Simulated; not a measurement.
Program: an electronic-structure code.

Input:

```yaml
crystal:
  lattice:
    - [5.533395, 0.0, 0.0]
    - [0.0, 7.825403, 0.0]
    - [0.0, 0.0, 17.916744]
  atoms:
    - { symbol: Sr, position: [0.0, 0.0, 0.0558137] }
    - { symbol: Ti, position: [0.5, 0.25, 0.0558137] }
    - { symbol: O, position: [0.25, 0.25, 0.1330235] }
    - { symbol: O, position: [0.5, 0.0, 0.0558137] }
    - { symbol: O, position: [0.75, 0.25, 0.1330235] }
    - { symbol: Sr, position: [0.5098607, 5.599e-05, 0.238789] }
    - { symbol: Ti, position: [1.00443945, 0.24904291, 0.23100464] }
    - { symbol: O, position: [0.74146171, 0.25465382, 0.28961517] }
    - { symbol: O, position: [0.9924676, -0.00014208, 0.20054721] }
    - { symbol: O, position: [0.24550936, 0.23321891, 0.29461958] }
    - { symbol: Sr, position: [0.10840022, -0.00012941, 0.41659054] }
    - { symbol: Ti, position: [0.60352247, 0.25309066, 0.40214878] }
    - { symbol: O, position: [0.37204192, 0.22583874, 0.47198942] }
    - { symbol: O, position: [0.58807385, 0.00075648, 0.37724371] }
    - { symbol: O, position: [0.87019394, 0.25864747, 0.45432567] }
    - { symbol: Sr, position: [0.0, 0.5, 0.0558137] }
    - { symbol: Ti, position: [0.5, 0.75, 0.0558137] }
    - { symbol: O, position: [0.25, 0.75, 0.1330235] }
    - { symbol: O, position: [0.5, 0.5, 0.0558137] }
    - { symbol: O, position: [0.75, 0.75, 0.1330235] }
    - { symbol: Sr, position: [0.48839369, 0.49900396, 0.24589761] }
    - { symbol: Ti, position: [1.00496947, 0.75005357, 0.23066612] }
    - { symbol: O, position: [0.74101929, 0.74471447, 0.28891582] }
    - { symbol: O, position: [1.01635672, 0.49977609, 0.20402309] }
    - { symbol: O, position: [0.24600489, 0.76602373, 0.29436141] }
    - { symbol: Sr, position: [0.14260028, 0.50424649, 0.46951272] }
    - { symbol: Ti, position: [0.6030109, 0.74663867, 0.40036001] }
    - { symbol: O, position: [0.36810752, 0.7721212, 0.46837059] }
    - { symbol: O, position: [0.52956104, 0.49909114, 0.38354276] }
    - { symbol: O, position: [0.86750484, 0.74244693, 0.45384621] }
    - { symbol: O, position: [0.14150026, 0.31475249, 0.59665265] }
    - { symbol: H, position: [-0.01452856, 0.26642757, 0.58241426] }
    - { symbol: H, position: [0.25277004, 0.25556623, 0.56071884] }
basis:
  ecutwfc: 420.0
kpoints:
  mp_grid: { grid: [3, 2, 1] }
hamiltonian:
  xc: pbe
  pseudopotentials: { kind: paw, paw: { folder: soft_1 } }
scf:
  occupations: { method: gaussian, width: 0.05 }
  lower_state_search: "off"
  max_iter: 63
neb:
  images: 5
  f_tol: 0.05
  initial_path: idpp
  max_iterations: 8
  spring: -5.0
  constraints: [{ sites: [0, 1, 2, 3, 4, 15, 16, 17, 18, 19] }]
  final_atoms:
    - { symbol: Sr, position: [0.0, 0.0, 0.05581371] }
    - { symbol: Ti, position: [0.50000002, 0.24999999, 0.05581371] }
    - { symbol: O, position: [0.25000001, 0.24999999, 0.13302355] }
    - { symbol: O, position: [0.50000002, 0.0, 0.05581371] }
    - { symbol: O, position: [0.75000003, 0.24999999, 0.13302355] }
    - { symbol: Sr, position: [0.51410067, -0.00011017, 0.23888198] }
    - { symbol: Ti, position: [1.00717896, 0.24908836, 0.23035308] }
    - { symbol: O, position: [0.7423196, 0.25625836, 0.28944547] }
    - { symbol: O, position: [0.99012325, 0.00017814, 0.2000138] }
    - { symbol: O, position: [0.24700644, 0.22993432, 0.29363758] }
    - { symbol: Sr, position: [0.12747325, -0.00198946, 0.41804277] }
    - { symbol: Ti, position: [0.63424009, 0.25824651, 0.40032317] }
    - { symbol: O, position: [0.40809617, 0.21018941, 0.4774784] }
    - { symbol: O, position: [0.6084192, 0.00298369, 0.37876669] }
    - { symbol: O, position: [0.90607742, 0.27094359, 0.4454415] }
    - { symbol: Sr, position: [0.0, 0.49999998, 0.05581371] }
    - { symbol: Ti, position: [0.50000002, 0.74999996, 0.05581371] }
    - { symbol: O, position: [0.25000001, 0.74999996, 0.13302355] }
    - { symbol: O, position: [0.50000002, 0.49999998, 0.05581371] }
    - { symbol: O, position: [0.75000003, 0.74999996, 0.13302355] }
    - { symbol: Sr, position: [0.48575811, 0.50043238, 0.24839116] }
    - { symbol: Ti, position: [1.00610203, 0.750823, 0.23065128] }
    - { symbol: O, position: [0.74252554, 0.74414611, 0.28947422] }
    - { symbol: O, position: [1.01975706, 0.49994113, 0.20453485] }
    - { symbol: O, position: [0.24736309, 0.77007245, 0.29379836] }
    - { symbol: Sr, position: [0.1729032, 0.50828805, 0.48306312] }
    - { symbol: Ti, position: [0.62344478, 0.74468671, 0.40207162] }
    - { symbol: O, position: [0.39036551, 0.77662519, 0.46967417] }
    - { symbol: O, position: [0.53625683, 0.4968324, 0.38646149] }
    - { symbol: O, position: [0.88950264, 0.73899083, 0.45409555] }
    - { symbol: O, position: [0.32830883, 0.35835898, 0.59569379] }
    - { symbol: H, position: [0.40306127, 0.25251496, 0.53432994] }
    - { symbol: H, position: [0.22324345, 0.28745289, 0.62601124] }
  order_check: false
```

Launched with:

```bash
$ dft run input.yaml --threads 4 --pin off --max-ram 10240MiB --backend cpu --events-out ev --progress --plain --runs-dir out
```

**Question.** What does the program answer?

**Answer.** The program refused the input.

```
Error: invalid value for `neb.spring`: must be finite and > 0; got -5 eV/Å²
```

The PBE path search behind this (33 atoms in its input) lasted 0.03 s of wall time on 4 threads of Arm Neoverse V1. The host was shared, and the program was a development build.
